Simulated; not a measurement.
# MgScAlO4 (ScAlMgO4): the structure under pressure

Aim: for MgScAlO4 (ScAlMgO4), follow the structure under pressure.

Program: an electronic-structure code. Level of theory: DFT PBE, scalar-relativistic, plane waves, PAW. These are calculated values, not measurements.

### 1 Starting point

Symmetry: R3m, No. 160, trigonal system. The conventional cell has a = 3.269 Å, b = 3.269 Å, c = 25.070 Å, α = 90.00°, β = 90.00°, γ = 120.00°. Mg (site symmetry 3m) is surrounded by 4 O at 1.96 to 2.01 Å. Around Sc (site symmetry 3m) lie 6 O at 2.15 Å. Around Al (site symmetry 3m) lie 5 O at 1.86 to 1.89 Å. O (site symmetry 3m) is surrounded by 3 Al at 1.89 Å. Around O (site symmetry 3m) lie 1 Al at 1.88 Å and 3 Mg at 1.96 Å. Around O (site symmetry 3m) lie 1 Mg at 2.01 Å and 3 Sc at 2.15 Å. O (site symmetry 3m) is surrounded by 1 Al at 1.86 Å and 3 Sc at 2.15 Å.

Coordinates:

```xyz
7
Lattice="1.6343 0.9436 8.3567 -1.6343 0.9436 8.3567 0.0000 -1.8871 8.3567" Properties=species:S:1:pos:R:3 pbc="T T T"
Mg    0.0000    0.0000   19.6337
Sc    0.0000    0.0000   24.9547
Al    0.0000    0.0000    5.3470
O     0.0000    0.0000   22.0364
O     0.0000    0.0000    3.4652
O     0.0000    0.0000   17.6272
O     0.0000    0.0000    7.2082
```

The structure rests on an entry of the Materials Project (structure only); cell or positions may have been set otherwise for this series.

### 2 Relaxing cell and atoms: MgScAlO4 (ScAlMgO4), no spin

Input file input.yaml:

```yaml
crystal:
  lattice:
    - [1.6342874651, 0.9435563079, 8.3566713346]
    - [-1.6342874651, 0.9435563079, 8.3566713346]
    - [0.0, -1.8871126159, 8.3566713346]
  atoms:
    - { symbol: Mg, position: [0.783153, 0.783153, 0.783153] }
    - { symbol: Sc, position: [0.99540167, 0.99540167, 0.99540167] }
    - { symbol: Al, position: [0.21328433, 0.21328433, 0.21328433] }
    - { symbol: O, position: [0.87899233, 0.87899233, 0.87899233] }
    - { symbol: O, position: [0.138222, 0.138222, 0.138222] }
    - { symbol: O, position: [0.70311933, 0.70311933, 0.70311933] }
    - { symbol: O, position: [0.287524, 0.287524, 0.287524] }
scf:
  occupations: { method: fixed }
output:
  forces: true
  stress: true
  eigenvalues: true
  write_density: true
  write_potential: true
  elf: true
  volumetric_format: npy
hamiltonian:
  xc: pbe
kpoints:
  mp_grid: { grid: [6, 6, 6] }
basis:
  ecutwfc: 600
relax:
  f_tol: 0.002
  max_steps: 60
  cell: { stress_tol: 0.05 }
```

Started as:

```console
$ dft run input.yaml --threads 4 --pin off --max-ram 10240MiB --backend cpu --events-out ev --progress --plain --runs-dir out
```

Output:

```text
Warning: RAYON_NUM_THREADS=4 ignored (pool sized by the plan → 4); use --threads N
basis.fft_grid_basis auto: the FFT boxes are laid along the combinations [[1, -1, 0], [0, 1, 0], [0, -1, 1]] of the cell's own vectors, 3.269, 8.567 and 3.269 Å long. The dense box has 27×72×27 points. Along the cell's own vectors, as sized, it would have 72×72×72, 7.11 times as many. Of the 6 symmetry operations that the crystal satisfies within crystal.symmetry.tolerance (time reversal apart; of a slab, those that keep its plane) the dense box along the cell's own vectors carries 6, and the one as laid loses 4 of those. basis.fft_grid_basis: typed keeps the cell's own vectors: state it where this run's energies or levels are differenced outside the engine with another run's, or held beside a run that keeps those vectors. Those combinations have planes normal to reciprocal vector 3, as the cell's own vectors have. Each planar average written beside output.write_density, output.write_potential has a row for each plane of the box: 27. The volumetric files lie along those combinations, not along the cell's own vectors: a cube or XSF file states them, and fields.json those of NumPy files.
Engine: dft, x86_64-unknown-linux-gnu
Pseudopotentials: kind: paw
Pseudopotential: Mg, paw, valence charge 10, recommended cutoff 420 eV (normal), Mg.paw
Pseudopotential: Sc, paw, valence charge 11, recommended cutoff 420 eV (normal), Sc.paw
Pseudopotential: Al, paw, valence charge 3, recommended cutoff 420 eV (normal), Al.paw
Pseudopotential: O, paw, valence charge 6, recommended cutoff 420 eV (normal), O.paw
Functional definition: PBE
  parameter kappa = 0.804
  parameter beta = 0.06672455060314922
  exchange = pbe_x(kappa = kappa, mu = beta*pi^2/3)
  correlation = pbe_c(beta = beta)
Crystal: 7 atoms, lattice volume = 77.318 Å³
Basis set: ecut = 600 eV, 2625 PW (Γ), FFT grids on a1−a2, a2, −a2+a3, exchange–correlation on 54×144×54 points (8 copies of the dense FFT grid, shifted against one another)
Bands: 31, of which v1, the nominal top of the filled ones, is band 24 counted from 1 (23 counted from 0)
Symmetry: 6 space group operations
Space group: R3m (ITA 160), of the structure as read, at distance tolerance 4.3e-5 Å
k-points: 32 of 216 (time reversal used)
Non-local potential: Mg, projectors of the file, l = 0: 3, l = 1: 2, l = 2: 1
Non-local potential: Sc, projectors of the file, l = 0: 3, l = 1: 2, l = 2: 3, l = 3: 1
Non-local potential: Al, projectors of the file, l = 0: 2, l = 1: 2, l = 2: 1
Non-local potential: O, projectors of the file, l = 0: 2, l = 1: 2, l = 2: 1
PAW form: soft (Blöchl's): semilocal exchange-correlation on the pseudo side does not see the compensation charge
PAW one-centre angular grid: Mg, 110 points (default); XC on 64 Gauss nodes
PAW one-centre angular grid: Sc, 590 points (default); XC on 64 Gauss nodes
PAW one-centre angular grid: Al, 110 points (default); XC on 64 Gauss nodes
PAW one-centre angular grid: O, 110 points (default); XC on 64 Gauss nodes
Initial density: superposition of atomic densities (neutral atoms: chi_scale 0, normalization atom), corrected by the library's trained network
Initial wavefunctions: pseudopotential atomic-orbital guess
Functional: x = pbe(κ = 0.804, μ = 0.2195149727645171), c = pbe(β = 0.06672455060314922)
SCF iter   1: F=—  HF=-6878.555843 eV  |F-HF|=—  |Δ(HF+E_count)|=         —  Δρ=2.20e-3  dr2=4.48e-3  ethr=1.77e-3  ⟨swp⟩=4.1  Hψ=3751  notcnv=0  defer=119
preconditioner: auto → Resta (q_TF=auto, 2.520 Å⁻¹)  ε∞=4.9  [insulator: Δε(μ)=4.291 eV  Ē_g=12.160 eV  n_scr=24 (ndim 8)  ℏωp=23.9 eV  f_vac=0.013  ε∞_Penn≈4.9]
SCF iter   2: F=—  HF=-6878.554958 eV  |F-HF|=—  |Δ(HF+E_count)|=   8.85e-4  Δρ=1.02e-3  dr2=8.64e-4  ethr=9.33e-6  ⟨swp⟩=2.5  Hψ=1870  notcnv=0  defer=156
SCF iter   3: F=—  HF=-6878.555001 eV  |F-HF|=—  |Δ(HF+E_count)|=   4.25e-5  Δρ=4.57e-4  dr2=2.57e-4  ethr=1.80e-6  ⟨swp⟩=2.0  Hψ=1282  notcnv=0  defer=147
SCF iter   4: F=—  HF=-6878.555023 eV  |F-HF|=—  |Δ(HF+E_count)|=   2.23e-5  Δρ=1.42e-4  dr2=1.66e-5  ethr=5.35e-7  ⟨swp⟩=2.0  Hψ=1382  notcnv=0  defer=137
SCF iter   5: F=—  HF=-6878.554978 eV  |F-HF|=—  |Δ(HF+E_count)|=   4.50e-5  Δρ=7.32e-5  dr2=4.62e-6  ethr=3.46e-8  ⟨swp⟩=2.0  Hψ=1481  notcnv=0  defer=67
SCF iter   6: F=—  HF=-6878.554978 eV  |F-HF|=—  |Δ(HF+E_count)|=   1.01e-7  Δρ=2.57e-5  dr2=4.95e-7  ethr=9.63e-9  ⟨swp⟩=2.1  Hψ=1385  notcnv=0  defer=67
SCF iter   7: F=-6878.554978 eV  HF=-6878.554978 eV  |F-HF|=1.03e-8  |Δ(HF+E_count)|=   1.52e-7  Δρ=7.95e-6  dr2=5.09e-8  ethr=2.08e-10  ⟨swp⟩=14.0  Hψ=7877  notcnv=0
SCF 1 converged in 7 iterations: F = -6878.554978 eV  dr2 = 5.09e-8
relax step   1: F+E_penalty+E_count = -6878.55497783 eV  Δ(F+E_penalty+E_count) = +0.000e0 eV  max|allowed force component| = 1.094e-1 eV/Å  Δτ_max = 0.0000 Å  P = -0.119 GPa  Ω = 77.318 Å³  (7 SCF iters, dr2 threshold 1.00e-7 eV, accepted)
Crystal: 7 atoms, lattice volume = 77.241 Å³
Initial density: handed on by an earlier stage of this run
Initial wavefunctions: those handed on with the density
iter 1 solved again at ethr=7.19e-7 eV; its pass at ethr=3.10e-3 eV (dr2=3.45e-4 eV) is discarded
SCF iter   1: F=—  HF=-6878.555628 eV  |F-HF|=—  |Δ(HF+E_count)|=         —  Δρ=6.06e-4  dr2=3.29e-4  ethr=7.19e-7  ⟨swp⟩=2.8  Hψ=3989  notcnv=0  defer=156
preconditioner: auto → Resta (q_TF=auto, 2.520 Å⁻¹)  ε∞=3.9  [insulator: Δε(μ)=4.279 eV  Ē_g=15.307 eV  n_scr=24 (ndim 8)  ℏωp=26.0 eV  f_vac=0.013  ε∞_Penn≈3.9]
SCF iter   2: F=—  HF=-6878.555534 eV  |F-HF|=—  |Δ(HF+E_count)|=   9.45e-5  Δρ=2.79e-4  dr2=6.33e-5  ethr=6.85e-7  ⟨swp⟩=2.1  Hψ=1202  notcnv=0  defer=156
SCF iter   3: F=—  HF=-6878.555525 eV  |F-HF|=—  |Δ(HF+E_count)|=   9.17e-6  Δρ=1.46e-4  dr2=1.78e-5  ethr=1.32e-7  ⟨swp⟩=2.0  Hψ=1331  notcnv=0  defer=156
SCF iter   4: F=-6878.555522 eV  HF=-6878.555522 eV  |F-HF|=6.49e-9  |Δ(HF+E_count)|=   2.83e-6  Δρ=2.89e-5  dr2=5.58e-7  ethr=1.46e-9  ⟨swp⟩=11.9  Hψ=8753  notcnv=0
SCF 2 converged in 4 iterations: F = -6878.555522 eV  dr2 = 5.58e-7
relax step   2: F+E_penalty+E_count = -6878.55552190 eV  Δ(F+E_penalty+E_count) = -5.441e-4 eV  max|allowed force component| = 4.622e-2 eV/Å  Δτ_max = 0.0049 Å  P = +0.040 GPa  Ω = 77.241 Å³  energy of the carried Pulay correction = +9.754e-6 eV  (4 SCF iters, dr2 threshold 7.00e-7 eV, accepted)
Crystal: 7 atoms, lattice volume = 77.233 Å³
iter 1 solved again at ethr=1.79e-7 eV; its pass at ethr=3.10e-3 eV (dr2=8.58e-5 eV) is discarded
SCF iter   1: F=—  HF=-6878.555760 eV  |F-HF|=—  |Δ(HF+E_count)|=         —  Δρ=2.91e-4  dr2=8.91e-5  ethr=1.79e-7  ⟨swp⟩=2.0  Hψ=3676  notcnv=0  defer=68
preconditioner: auto → Resta (q_TF=auto, 2.520 Å⁻¹)  ε∞=3.9  [insulator: Δε(μ)=4.275 eV  Ē_g=15.387 eV  n_scr=24 (ndim 8)  ℏωp=26.0 eV  f_vac=0.013  ε∞_Penn≈3.9]
SCF iter   2: F=—  HF=-6878.555707 eV  |F-HF|=—  |Δ(HF+E_count)|=   5.24e-5  Δρ=1.47e-4  dr2=1.71e-5  ethr=1.79e-7  ⟨swp⟩=2.2  Hψ=1244  notcnv=0  defer=70
SCF iter   3: F=—  HF=-6878.555704 eV  |F-HF|=—  |Δ(HF+E_count)|=   3.22e-6  Δρ=7.80e-5  dr2=5.07e-6  ethr=3.55e-8  ⟨swp⟩=2.0  Hψ=1598  notcnv=0  defer=71
SCF iter   4: F=-6878.555703 eV  HF=-6878.555703 eV  |F-HF|=1.23e-8  |Δ(HF+E_count)|=   8.80e-7  Δρ=1.29e-5  dr2=1.12e-7  ethr=2.78e-10  ⟨swp⟩=10.5  Hψ=8010  notcnv=0
SCF 3 converged in 4 iterations: F = -6878.555703 eV  dr2 = 1.12e-7
relax step   3: F+E_penalty+E_count = -6878.55570310 eV  Δ(F+E_penalty+E_count) = -1.812e-4 eV  max|allowed force component| = 2.414e-2 eV/Å  Δτ_max = 0.0021 Å  P = +0.032 GPa  Ω = 77.233 Å³  energy of the carried Pulay correction = +1.082e-5 eV  (4 SCF iters, dr2 threshold 1.34e-7 eV, accepted)
[... 10 lines left out ...]
relax step   4: F+E_penalty+E_count = -6878.55582590 eV  Δ(F+E_penalty+E_count) = -1.228e-4 eV  max|allowed force component| = 1.318e-2 eV/Å  Δτ_max = 0.0031 Å  P = -0.010 GPa  Ω = 77.245 Å³  energy of the carried Pulay correction = +9.311e-6 eV  (6 SCF iters, dr2 threshold 5.79e-8 eV, accepted)
[... 9 lines left out ...]
relax step   5: F+E_penalty+E_count = -6878.55578449 eV  Δ(F+E_penalty+E_count) = +4.141e-5 eV  max|allowed force component| = 3.199e-2 eV/Å  Δτ_max = 0.0032 Å  P = +0.020 GPa  Ω = 77.245 Å³  energy of the carried Pulay correction = +9.276e-6 eV  (6 SCF iters, dr2 threshold 1.09e-8 eV, rejected (line search))
[... 10 lines left out ...]
relax step   6: F+E_penalty+E_count = -6878.55584894 eV  Δ(F+E_penalty+E_count) = -2.304e-5 eV  max|allowed force component| = 2.489e-3 eV/Å  Δτ_max = 0.0016 Å  P = +0.007 GPa  Ω = 77.241 Å³  energy of the carried Pulay correction = +9.707e-6 eV  (7 SCF iters, accepted)
[... 10 lines left out ...]
relax step   7: F+E_penalty+E_count = -6878.55584721 eV  Δ(F+E_penalty+E_count) = +1.732e-6 eV  max|allowed force component| = 6.299e-3 eV/Å  Δτ_max = 0.0003 Å  P = -0.001 GPa  Ω = 77.246 Å³  energy of the carried Pulay correction = +9.118e-6 eV  (6 SCF iters, dr2 threshold 3.87e-10 eV, rejected (line search))
[... 9 lines left out ...]
relax step   8: F+E_penalty+E_count = -6878.55584899 eV  Δ(F+E_penalty+E_count) = -4.823e-8 eV  max|allowed force component| = 3.833e-4 eV/Å  Δτ_max = 0.0001 Å  P = -0.002 GPa  Ω = 77.246 Å³  energy of the carried Pulay correction = +9.142e-6 eV  (7 SCF iters, accepted)
Initial wavefunctions: pseudopotential atomic-orbital guess (no wavefunctions were taken with the density)
iter 1 solved again at ethr=1.50e-8 eV; its pass at ethr=3.10e-3 eV (dr2=7.18e-6 eV) is discarded
SCF iter   1: F=—  HF=-6878.555873 eV  |F-HF|=—  |Δ(HF+E_count)|=         —  Δρ=4.33e-6  dr2=5.46e-9  ethr=1.50e-8  ⟨swp⟩=3.4  Hψ=6460  notcnv=0  defer=150
preconditioner: auto → Resta (q_TF=auto, 2.520 Å⁻¹)  ε∞=3.9  [insulator: Δε(μ)=4.273 eV  Ē_g=15.393 eV  n_scr=24 (ndim 8)  ℏωp=26.0 eV  f_vac=0.014  ε∞_Penn≈3.9]
SCF iter   2: F=—  HF=-6878.555840 eV  |F-HF|=—  |Δ(HF+E_count)|=   3.28e-5  Δρ=2.50e-6  dr2=2.26e-9  ethr=1.14e-11  ⟨swp⟩=3.0  Hψ=2361  notcnv=0  defer=89
SCF iter   3: F=—  HF=-6878.555840 eV  |F-HF|=—  |Δ(HF+E_count)|=  4.07e-10  Δρ=1.48e-6  dr2=6.27e-10  ethr=4.71e-12  ⟨swp⟩=2.4  Hψ=1224  notcnv=0  defer=89
SCF iter   4: F=—  HF=-6878.555840 eV  |F-HF|=—  |Δ(HF+E_count)|=  3.51e-10  Δρ=1.03e-6  dr2=2.95e-10  ethr=1.31e-12  ⟨swp⟩=1.0  Hψ=924  notcnv=0  defer=89
SCF iter   5: F=-6878.555840 eV  HF=-6878.555840 eV  |F-HF|=5.46e-12  |Δ(HF+E_count)|=  3.64e-10  Δρ=1.62e-7  dr2=8.93e-12  ethr=1.00e-12  ⟨swp⟩=10.2  Hψ=6211  notcnv=0
SCF 9 converged in 5 iterations: F = -6878.555840 eV  dr2 = 8.93e-12
relax step   9: F+E_penalty+E_count = -6878.55584050 eV  Δ(F+E_penalty+E_count) = +8.488e-6 eV  max|allowed force component| = 3.820e-4 eV/Å  Δτ_max = 0.0000 Å  P = -0.002 GPa  Ω = 77.246 Å³  stress off target by 2.35e-3 GPa  SCF on the basis re-selected at this cell (its energy is not comparable with the rows above)  (5 SCF iters)
basis re-selected at this cell: Δ(F+E_penalty+E_count) = +8.488e-6 eV, ΔP = -0.000 GPa vs the last step (what re-selecting the basis moved, of the pressure what is left beyond the Pulay correction that the steps carried, after the strain that the cell walked since its last selection, with what the two solves' SCF thresholds leave and, on support functions, any second-order correction that the steps lacked; it is no measure of the basis error at this ecutwfc). This SCF's stress stands 2.35e-3 GPa from its target on what of the cell is left free (relax.cell.stress_tol is 5.00e-2 GPa) and its largest allowed force component is 3.82e-4 eV/Å (relax.f_tol is 2.00e-3 eV/Å): within both
SCF converged after 5 iterations
Free energy (F): -6878.555840 eV
Harris-Foulkes:  -6878.555840 eV  (|F-HF|=5.46e-12)
Internal energy: -6878.555840 eV  (E = F + TS)
E sigma→0 (E₀):  -6878.555840 eV
Fermi energy:    6.898240 eV
--- Per-component energies (eV) ---
  E_band       = -477.499369
  E_kinetic    = 1073.986031
  E_local      = -3827.944232  (includes V_loc(G=0)·N_el)
  E_nonlocal   = 374.315494
  E_hartree    = 1385.192926
  E_xc         = -474.650024
  E_vxc        = -580.726203  (∫ρ·V_xc dr)
  E_paw        = -2346.303258  (= ΣΔE_a)
  E_vpaw       = -287.518795  (= ΣTr[D̂ρ^β])
  E_aug_tail   = 0.002481  (compensation charges beyond the density's cutoff)
  E_ewald      = -3063.155258
  E_smearing   = -0.000000  (= −TS)
  E_closure    = -0.000000  (closes the sum)
  Σ components = -6878.555840   (vs F -6878.555840, Δ=0.00e0)
--- Forces (eV/Å), atoms counted from 1 ---
  atom   1  Mg     0.00000000     0.00000000    -0.00007718
  atom   2  Sc     0.00000000     0.00000000    -0.00015231
  atom   3  Al     0.00000000    -0.00000000     0.00020530
  atom   4  O      0.00000000     0.00000000    -0.00002214
  atom   5  O      0.00000000     0.00000000    -0.00002106
  atom   6  O      0.00000000    -0.00000000     0.00038302
  atom   7  O      0.00000000     0.00000000    -0.00030870
  max |Σ_I F_I| component: 6.93e-6 eV/Å
--- Stress (GPa, compression-positive) ---
       -0.002169       0.000000       0.000000
        0.000000      -0.002169      -0.000000
        0.000000      -0.000000      -0.002354
  P = ⅓ Tr σ = -0.0022 GPa (-0.022 kbar)
--- Band table (eV; the first three rows and the last of 32) ---
  k-point 0: bands = ["-65.0590", "-40.3758", "-31.8226", "-31.8100", "-31.8100", "-19.1408", "-18.7980", "-18.7980", "-11.1344", "-9.5901", "-9.2523", "-8.4537", "2.5867", "3.9494", "4.0393", "4.0393", "4.7077", "4.7077", "4.7168", "6.0378", "6.0378", "6.6788", "6.6788", "6.8969", "11.1713", "11.7992", "11.7992", "12.3943", "13.9214", "14.6087", "14.6087"]
  k-point 1: bands = ["-65.0586", "-40.3634", "-31.8222", "-31.8171", "-31.8117", "-19.1080", "-18.9311", "-18.8204", "-10.9477", "-9.4273", "-9.1698", "-8.5574", "2.7250", "2.9705", "3.8656", "3.9322", "4.4627", "4.8642", "5.3612", "5.8887", "5.9829", "6.0459", "6.4838", "6.8086", "11.7027", "12.1300", "12.2040", "12.4398", "13.5215", "14.5786", "14.9336"]
  k-point 2: bands = ["-65.0577", "-40.3386", "-31.8332", "-31.8196", "-31.8151", "-19.1910", "-19.0335", "-18.8648", "-10.5198", "-9.2053", "-9.0760", "-8.6313", "1.6494", "3.1956", "3.5548", "3.7205", "4.2430", "4.7284", "5.1473", "5.6540", "5.8012", "6.0500", "6.2572", "6.6407", "11.5284", "12.4596", "12.6613", "13.4172", "13.9375", "14.6175", "14.9842"]
  k-point 31: bands = ["-65.0590", "-40.3758", "-31.8226", "-31.8100", "-31.8100", "-19.1408", "-18.7980", "-18.7980", "-11.1193", "-9.7407", "-9.0353", "-8.5360", "2.8395", "3.2911", "4.0443", "4.0443", "4.6956", "4.6956", "5.5972", "6.0566", "6.0566", "6.3030", "6.6667", "6.6667", "11.6882", "11.8016", "11.8016", "12.4076", "13.0780", "14.6046", "14.6046"]
--- Relaxed structure (8 steps of the walk, 6 accepted, 1 SCFs on fresh bases) ---
  F+E_penalty+E_count = -6878.55584050 eV   max|allowed force component| = 3.820e-4 eV/Å   (the final SCF, on the basis selected at the relaxed cell)
  cell:  # Å, volume = 77.2459 Å³
    - [1.6334324598419685, 0.9430626703761655, 8.357620483138678]
    - [-1.6334324598419685, 0.9430626703761655, 8.357620483138678]
    - [-1.9903920087282813e-33, -1.8861253408023368, 8.357620483133037]
  atoms:
    - { symbol: Mg, position: [0.7827670247209676, 0.7827670247209676, 0.7827670247209676] }
    - { symbol: Sc, position: [0.9954058760909423, 0.9954058760909423, 0.9954058760909421] }
    - { symbol: Al, position: [0.21329251447751923, 0.21329251447751923, 0.2132925144775192] }
    - { symbol: O, position: [0.8792495436163775, 0.8792495436163775, 0.8792495436163774] }
    - { symbol: O, position: [0.1381293627172226, 0.1381293627172226, 0.13812936271722256] }
    - { symbol: O, position: [0.7030587732193286, 0.7030587732193286, 0.7030587732193286] }
    - { symbol: O, position: [0.28779356515764254, 0.28779356515764254, 0.2877935651576425] }
```

It took 21 s on 4 threads of Intel Xeon Platinum 8488C (Sapphire Rapids), shared host; peak memory 0.54 GiB.

The steps of the relaxation:

| step | energy from step 1 (eV/cell) | largest force component (eV/Å) | pressure (GPa) | volume (Å³) |
| --- | --- | --- | --- | --- |
| 1 | 0.0000 | 0.1094 | -0.12 | 77.32 |
| 2 | -0.0005 | 0.0462 | 0.04 | 77.24 |
| 3 | -0.0007 | 0.0241 | 0.03 | 77.23 |
| 4 | -0.0008 | 0.0132 | -0.01 | 77.24 |
| 5 | -0.0008 | 0.0320 | 0.02 | 77.24 |
| 6 | -0.0009 | 0.0025 | 0.01 | 77.24 |
| 7 | -0.0009 | 0.0063 | 0.00 | 77.25 |
| 8 | -0.0009 | 0.0004 | 0.00 | 77.25 |
| 9 | -0.0009 | 0.0004 | 0.00 | 77.25 |

Step 1 is the start. Step 9 repeats the geometry before it on a plane-wave basis chosen anew for that cell, so its energy need not be comparable with the rows above. Steps 5, 7 were tried and not accepted.

Lengths and angles in the start's conventional setting:

|  | before | after | change |
| --- | --- | --- | --- |
| a (Å) | 3.269 | 3.267 | -0.1 % |
| b (Å) | 3.269 | 3.267 | -0.1 % |
| c (Å) | 25.070 | 25.073 | 0.0 % |
| volume (Å³/atom) | 11.05 | 11.04 | -0.1 % |
| shortest distance (Å) | 1.861 | 1.868 | +0.4 % |
| space group (0.01 Å) | R3m | R3m | same |

The run keeps the 6 symmetry operations of the start, so it could not have lowered the symmetry.

Axes a, b and c in the maps are those of this run's conventional cell (a, b, c = 3.267, 3.267, 25.073 Å).

Density in a lattice plane of the grid's cell (edges 3.27 and 25.07 Å, at 0.000 of the third edge), which holds Mg and Sc and Al and O.

Ten even steps from ' ' (0.02 e/Å³) to '@' (8.50 e/Å³):
```
            
--..      ..
..          
@@..      ..
            
%%::      ::
            
            
            
            
            
            
            
**::      ::
            
            
**::      ::
            
            
%%==      ==
```
Columns run along the first of these edges and rows up along the second, over one cell in 6 and 20 even steps from the bottom left corner. Atoms in the plane (fractional): Mg at (1.00, 0.78), Sc at (1.00, 1.00), Al at (0.00, 0.21), O at (1.00, 0.88), O at (0.00, 0.14), O at (0.00, 0.70), O at (1.00, 0.29).

ELF in the same plane.

Ten even steps from ' ' (0.02) to '@' (0.82):
```
    ++%%++  
@@@@--  --@@
@@##......##
==::==%%==::
            
--@@==  ++@@
::    ..    
    ::--::  
  ..##@@##..
    ......  
  ..::::::..
    ::==::  
    ......  
**@@--  --@@
@@++  ..  ++
    ++##++  
**@@==  ==@@
##**      **
    ++##++  
  %%  ..  %%
```
Columns run along the first of these edges and rows up along the second, over one cell in 6 and 20 even steps from the bottom left corner. Atoms in the plane (fractional): Mg at (1.00, 0.78), Sc at (1.00, 1.00), Al at (0.00, 0.21), O at (1.00, 0.88), O at (0.00, 0.14), O at (0.00, 0.70), O at (1.00, 0.29).

Both are smooth fields of the valence electrons: close to the nuclei they are not physical.

Outside the cores ELF peaks at 0.86 in the shell around O, 0.6 Å from O; 0.84 on the O–Mg line, 0.7 Å from O.

(Part 1 of 4 ends here.)
